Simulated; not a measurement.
**Cu(PH3)(OMe) (CH₆CuOP): reading failed and doubtful runs**

2 inputs were typed for Cu(PH3)(OMe) (CH₆CuOP). Each is run as it stands; the log then has to tell whether the result can be used.

Program: an electronic-structure code, Gaussian basis. Level of theory: the settings change from run to run. These are calculated values, not measurements.

## 1. The geometry

An earlier PBE0-D4/def2-SVP relaxation fixed the geometry.

10 atoms, charge 0, spin multiplicity 1.

Atoms are counted from 1 here; the program's logs count them from 0.

Bond lengths: Cu1–P2 2.147 Å, Cu1–O6 1.781 Å, P2–H3 1.420 Å, P2–H4 1.421 Å, P2–H5 1.420 Å, O6–C7 1.370 Å, C7–H8 1.116 Å, C7–H9 1.113 Å, C7–H10 1.116 Å. Angles: P2–Cu1–O6 177.6°, Cu1–P2–H3 119.0°, Cu1–P2–H4 120.3°, Cu1–P2–H5 119.6°, H3–P2–H4 97.8°, H3–P2–H5 97.5°, H4–P2–H5 97.7°, Cu1–O6–C7 129.3°, O6–C7–H8 114.4°, O6–C7–H9 111.0°, O6–C7–H10 114.4°, H8–C7–H9 105.3°, H8–C7–H10 105.5°, H9–C7–H10 105.3°.

## 2. Try 1

in.yaml

```yaml
crystal:
  periodic: [false, false, false]
  atoms:
    - {symbol: Cu, position_ang: [0.022711, -0.470846, 0.186517]}
    - {symbol: P, position_ang: [0.036520, -0.605538, 2.390789]}
    - {symbol: H, position_ang: [1.024410, 0.156100, 3.134651]}
    - {symbol: H, position_ang: [0.368693, -1.874214, 3.016074]}
    - {symbol: H, position_ang: [-1.112400, -0.275581, 3.180047]}
    - {symbol: O, position_ang: [0.010978, -0.445537, -1.554814]}
    - {symbol: C, position_ang: [-0.027037, 0.646586, -2.354045]}
    - {symbol: H, position_ang: [-1.001463, 1.280696, -2.288028]}
    - {symbol: H, position_ang: [-0.033581, 0.304695, -3.469942]}
    - {symbol: H, position_ang: [0.761800, 1.373140, -2.277298]}
basis:
  gaussian: {orbitals: def2-SVPD, final_grid: {core_spheres: 8, valence_spheres: 7, degree: 23}}
total_charge: 1
magnetization: {spin_polarized: true, initial_magnetization: 1}
hamiltonian: {xc: {name: B2PLYP}, dispersion: d2}
scf: {omitted_lower_state_checks: [starts]}
```

Command:

```console
> dft run in.yaml --threads 4 --pin off --events-out ev --progress --plain --max-ram 3916MiB
```

The program printed:

```text
Error: YAML parse error: error: line 18 column 47: hamiltonian.dispersion: `d2` is not `none`, `rvv10`, `d3bj`, `d3bjatm`, `d4` or a map `{method: …, s8: …, a1: …, a2_bohr: …}` (numbers without units, a2 in bohr) or `{method: …, functional: …}`
  --> <input>:18:47
   |
16 | total_charge: 1
17 | magnetization: {spin_polarized: true, initial_magnetization: 1}
18 | hamiltonian: {xc: {name: B2PLYP}, dispersion: d2}
   |                                               ^ hamiltonian.dispersion: `d2` is not `none`, `rvv10`, `d3bj`, `d3bjatm`, `d4` or a map `{method: …, s8: …, a1: …, a2_bohr: …}` (numbers without units, a2 in bohr) or `{method: …, functional: …}`
19 | scf: {omitted_lower_state_checks: [starts]}
   |
```

Run time: 0.05 s. Hardware: 4 threads of AMD EPYC, shared host.

**Diagnosis.** Refused before any calculation. d2 isn't among the dispersion terms that the program offers. It also asks for charge 1 and multiplicity 2, another species or state than the molecule above. Its coordinates are also moved off the relaxed structure (shortest distance 1.08 Å, against 1.11 Å), and have to be restored too. Fix: name d3bj, d3bjatm, d4 or rvv10, or leave the key out, and set charge and spin to those of the species named.

## 3. Try 2

in.yaml

```yaml
crystal:
  periodic: [false, false, false]
  atoms:
    - {symbol: Cu, position_ang: [0.021622, -0.485879, 0.245827]}
    - {symbol: P, position_ang: [0.052575, -0.626224, 2.388455]}
    - {symbol: H, position_ang: [1.000799, 0.141356, 3.115332]}
    - {symbol: H, position_ang: [0.291993, -1.875439, 3.020908]}
    - {symbol: H, position_ang: [-1.098448, -0.253331, 3.132513]}
    - {symbol: O, position_ang: [0.001928, -0.444544, -1.535071]}
    - {symbol: C, position_ang: [-0.054298, 0.633758, -2.378418]}
    - {symbol: H, position_ang: [-0.977078, 1.253229, -2.273847]}
    - {symbol: H, position_ang: [-0.036380, 0.309288, -3.442843]}
    - {symbol: H, position_ang: [0.797287, 1.347786, -2.272856]}
basis:
  gaussian: {orbitals: def2-mTZVPP}
magnetization: {spin_polarized: true, initial_magnetization: 4}
hamiltonian: {xc: {name: B97}}
scf: {omitted_lower_state_checks: [starts]}
```

Same command.

The program printed, cut to the lines that bear on the results:

```text
Functional definition: B97
  name "B97"
  cite "Becke, J. Chem. Phys. 107, 8554 (1997) doi:10.1063/1.475007"
[...]
      + integral(e_c_pw_opposite_spin*poly(b97_u_opposite, cos0, cos1, cos2))
[...]
1304 factors; integrals over basis functions are off by at most 1.1e-3 eV
[...]
mean field -57098.66305203 eV, -2098.3371642983 hartree, gradient 9.1e-6 eV, S^2 6.006828; 0 other end points of the search recorded, 0 dependent functions left out
reference -57098.66311802 eV, -2098.3371667233 hartree; 34, 30 occupied and 99, 103 virtual orbitals, 1304 factors
Total energy: -57098.66311802 eV, -2098.3371667233 hartree
Checks for a lower state left out: starts
```

Run time: 40 s. Hardware: 4 threads of AMD EPYC, shared host; peak memory 0.62 GiB.

Diagnosis: It ended without an error, which proves nothing about the input. The spin is set far too high for this molecule. It asks for 4 unpaired electrons; the ground state has 0. Its energy belongs to an excited spin state, not the ground state. Fix: set initial_magnetization back to that of the ground state.

## 4. How the tries ended

```csv
try,level,ended,cause,time
1,B2PLYP/def2-SVPD,refused,d2 isn't among the dispersion terms that the program offers,0.05 s
2,B97/def2-mTZVPP,converged,the spin is set far too high for this molecule,40 s
```

**Reading.** 1 refused, 1 converged. A refusal costs next to no computing time. The dangerous case is the input that converges on a wrong geometry, charge, spin, basis or grid: often only a look at the input shows it.
